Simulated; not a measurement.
**The series with 55 electrons, Cs to Lr⁴⁸⁺**

Aim: how levels and radii change as the nucleus grows at a fixed number of electrons, each ion in its NIST ground configuration.

The numbers are computed with a radial shooting solver on a logarithmic mesh, Libxc functionals (Dirac Kohn-Sham, PBEsol, spin-unpolarised, spherical densities, point nucleus; open shells fill j = l - 1/2 first), except any that are marked as measured or tabulated.

### Step 1. The atom as given

- electrons: 55
- ions: Cs, Eu⁸⁺, Lu¹⁶⁺, Au²⁴⁺, Fr³²⁺, Am⁴⁰⁺, Lr⁴⁸⁺
- configuration: NIST ground configuration of each

### Step 2. Cs, [Xe] 6s1

The run's settings:

```text
Z 55
configuration [Xe] 6s1
relativity Dirac
functional pbe_sol,pbe_sol
spin unpolarised
j_filling energy
nucleus point
c 137.035999084
```

### Step 3. Eu⁸⁺, [Kr] 4d10 4f5 5s2 5p2

Changes since step 2:

```diff
@@ -1,3 +1,3 @@
-Z 55
-configuration [Xe] 6s1
+Z 63
+configuration [Kr] 4d10 4f5 5s2 5p2
 relativity Dirac
```

### Step 4. Lu¹⁶⁺, [Kr] 4d10 4f9

Changes since step 3:

```diff
@@ -1,3 +1,3 @@
-Z 63
-configuration [Kr] 4d10 4f5 5s2 5p2
+Z 71
+configuration [Kr] 4d10 4f9
 relativity Dirac
```

### Step 5. Au²⁴⁺, [Kr] 4d10 4f9

Changes since step 4:

```diff
@@ -1,2 +1,2 @@
-Z 71
+Z 79
 configuration [Kr] 4d10 4f9
```

### Step 6. Fr³²⁺, [Kr] 4d10 4f9

Changes since step 5:

```diff
@@ -1,2 +1,2 @@
-Z 79
+Z 87
 configuration [Kr] 4d10 4f9
```

### Step 7. Am⁴⁰⁺, [Kr] 4d10 4f9

Changes since step 6:

```diff
@@ -1,2 +1,2 @@
-Z 87
+Z 95
 configuration [Kr] 4d10 4f9
```

### Step 8. Lr⁴⁸⁺, [Kr] 4d10 4f9

Changes since step 7:

```diff
@@ -1,2 +1,2 @@
-Z 95
+Z 103
 configuration [Kr] 4d10 4f9
```

What does the calculation give? Wanted: for each run, ion; E; ε(4s1/2); ε(4p1/2); ε(4p3/2); ε(4d3/2); ε(4d5/2); <r>(4d5/2).

As calculated:

```csv
ion,E (hartree),ε(4s1/2) (eV),ε(4p1/2) (eV),ε(4p3/2) (eV),ε(4d3/2) (eV),ε(4d5/2) (eV),<r>(4d5/2) (bohr)
Cs,-7787.1475,-219.77,-170.07,-156.27,-75.469,-73.181,0.8416
Eu⁸⁺,-10831.5817,-469.04,-401.11,-371.56,-259.43,-254.04,0.6487
Lu¹⁶⁺,-14486.3564,-843.56,-754.96,-698.45,-551.93,-541.19,0.5293
Au²⁴⁺,-18793.3891,-1394.1,-1281.6,-1177.5,-993.23,-972.90,0.4379
Fr³²⁺,-23807.4615,-2097.9,-1958.8,-1777.7,-1554.2,-1518.9,0.3732
Am⁴⁰⁺,-29613.2313,-2969.2,-2800.1,-2498.5,-2234.5,-2177.1,0.3252
Lr⁴⁸⁺,-36337.2892,-4032.4,-3828.7,-3341.6,-3035.7,-2947.1,0.2880
```

From Cs to Lr⁴⁸⁺ the 4d5/2 level deepens by a factor 40.3 and shrinks by a factor 2.92. The order of these tabulated levels, which need not hold every outer shell, does not change along the series.

Time and hardware: 7 timed runs behind this needed 0.17 to 0.21 s of wall time each (median 0.18 s), on one thread (processor not recorded).
